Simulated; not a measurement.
# SiGeN (quartet): inputs that go wrong at a displaced geometry (v2)

3 inputs are run for SiGeN (quartet) as typed; the log has to tell whether the result can be used and what must change.

The runs use an electronic-structure code, Gaussian basis; the settings change from run to run.

23 further runs of the same task are left out: 10 that didn't finish, 13 set aside as unsound or not needed.

### 1 What is computed

The geometry is a PBE0/def2-TZVP stationary point (not a proven minimum) with its atoms shifted at random (size 0.100 Å). No spin-orbit coupling is included. 

3 atoms, charge 0, spin multiplicity 4.

Atoms are counted from 1 here; the program's logs count them from 0.

Bond lengths: Ge1–Si2 2.311 Å, Si2–N3 1.670 Å. Angles: Ge1–Si2–N3 173.2°.

### 2 Try 1

in.yaml reads:

```yaml
crystal:
  periodic: [false, false, false]
  atoms:
    - {symbol: Ge, position_ang: [0.084376, 0.005225, 2.092498]}
    - {symbol: Si, position_ang: [-0.080498, 0.013599, -0.212209]}
    - {symbol: N, position_ang: [-0.003878, -0.018825, -1.880289]}
basis:
  gaussian: {orbitals: cc-pVDZ}
magnetization: {spin_polarized: false, initial_magnetization: 3}
hamiltonian: {xc: r2scan}
correlation: {method: sc_nevpt2, electrons: valence, active_space: {window: {electrons: 5, orbitals: 5}}}
```

Launch:

```
$ dft run in.yaml --threads 1 --pin off --events-out ev --progress --plain --max-ram 2393MiB
```

The program printed:

```text
Error: invalid value for `correlation.active_space`: it starts from restricted Hartree–Fock orbitals; set hamiltonian.xc: hf without magnetization.spin_polarized
```

Wall time 0.03 s (1 thread of Arm Neoverse V1, shared host).

What is wrong: The run was refused. An active space is asked on a functional's orbitals. Cure: start from Hartree-Fock.

### 3 Try 2

in.yaml reads:

```yaml
crystal:
  periodic: [false, false, false]
  atoms:
    - {symbol: Ge, position_ang: [0.084376, 0.005225, 2.092498]}
    - {symbol: Si, position_ang: [-0.080498, 0.013599, -0.212209]}
    - {symbol: N, position_ang: [-0.003878, -0.018825, -1.880289]}
basis:
  gaussian: {orbitals: cc-pVDZ}
magnetization: {spin_polarized: false, initial_magnetization: 3}
correlation: {active_space: {window: {electrons: 5, orbitals: 5}, states: [{multiplicity: 4, weights: [1, 1]}], root: 5}}
```

The command is unchanged.

The program printed:

```text
Error: the active space averages no state 5, counted from zero
```

Run time: 0.03 s. Hardware: 1 thread of Arm Neoverse V1, shared host.

What is wrong: The run was refused. The root asked for lies beyond the states averaged. Cure: average more states or name a lower root.

### 4 Try 3

in.yaml reads:

```yaml
crystal:
  periodic: [false, false, false]
  atoms:
    - {symbol: Ge, position_ang: [0.084376, 0.005225, 2.092498]}
    - {symbol: Si, position_ang: [-0.080498, 0.013599, -0.212209]}
    - {symbol: N, position_ang: [-0.003878, -0.018825, -1.880289]}
basis:
  gaussian: {orbitals: cc-pVDZ}
magnetization: {spin_polarized: false, initial_magnetization: 3}
correlation: {method: sc_nevpt2, electrons: outside_noble_gas, active_space: {window: {electrons: 40, orbitals: 30}}}
```

Same command.

The program printed:

```text
Functional definition: HF
  name "HF"
  cite "Fock, Z. Phys. 61, 126 (1930) doi:10.1007/BF01340294"
  parent pbe
  exchange = exact_x
  correlation = 0
650 factors; integrals over basis functions are off by at most 6.3e-4 eV
mean field evaluation 1: about -65803.2180 eV, gradient 4.2e1 eV
mean field evaluation 2: about -65803.2232 eV, gradient 4.2e1 eV
mean field evaluation 4: about -65808.0264 eV, gradient 2.3e1 eV
mean field evaluation 8: about -65811.1849 eV, gradient 2.5e0 eV
mean field evaluation 16: about -65812.6415 eV, gradient 4.2e-1 eV
mean field evaluation 32: about -65812.6538 eV, gradient 2.7e-2 eV
mean field evaluation 64: about -65811.4431 eV, gradient 1.1e1 eV
mean field evaluation 96: about -65809.9956 eV, gradient 3.5e0 eV
mean field evaluation 128: about -65812.6528 eV, gradient 3.2e-1 eV
mean field evaluation 160: about -65812.6540 eV, gradient 2.7e-2 eV
mean field evaluation 192: about -65812.6406 eV, gradient 1.1e0 eV
mean field evaluation 224: about -65812.6527 eV, gradient 3.2e-1 eV
mean field evaluation 256: about -65808.5438 eV, gradient 6.3e0 eV
mean field evaluation 288: about -65811.4630 eV, gradient 3.3e-1 eV
mean field evaluation 320: about -65812.6541 eV, gradient 1.3e-1 eV
mean field evaluation 352: about -65812.6538 eV, gradient 1.8e-6 eV
mean field -65812.65375336 eV, -2418.5704160170 hartree, gradient 1.8e-6 eV, S^2 3.750000; 16 other end points of the search recorded, 0 dependent functions left out
reference -65812.65375336 eV, -2418.5704160170 hartree; 28, 25 occupied and 31, 34 virtual orbitals, 650 factors
Error: 40 electrons in 30 orbitals form no window around the highest filled level of the reference
```

Wall time 28 s (1 thread of Arm Neoverse V1, shared host).

What is wrong: The run stopped with an error. The active window can't be built from these electrons and orbitals. Fix: choose counts that fit the spin, the electrons and the basis.

### 5 How the runs ended

```csv
try,level,ended,cause,time
1,"NEVPT2(5,5)/cc-pVDZ",refused,an active space is asked on a functional's orbitals,0.03 s
2,"CASSCF(5,5)/cc-pVDZ",refused,the root asked for lies beyond the states averaged,0.03 s
3,"NEVPT2(40,30)/cc-pVDZ",stopped by an error,the active window can't be built from these electrons and orbitals,28 s
```

2 refused, 1 stopped by an error.
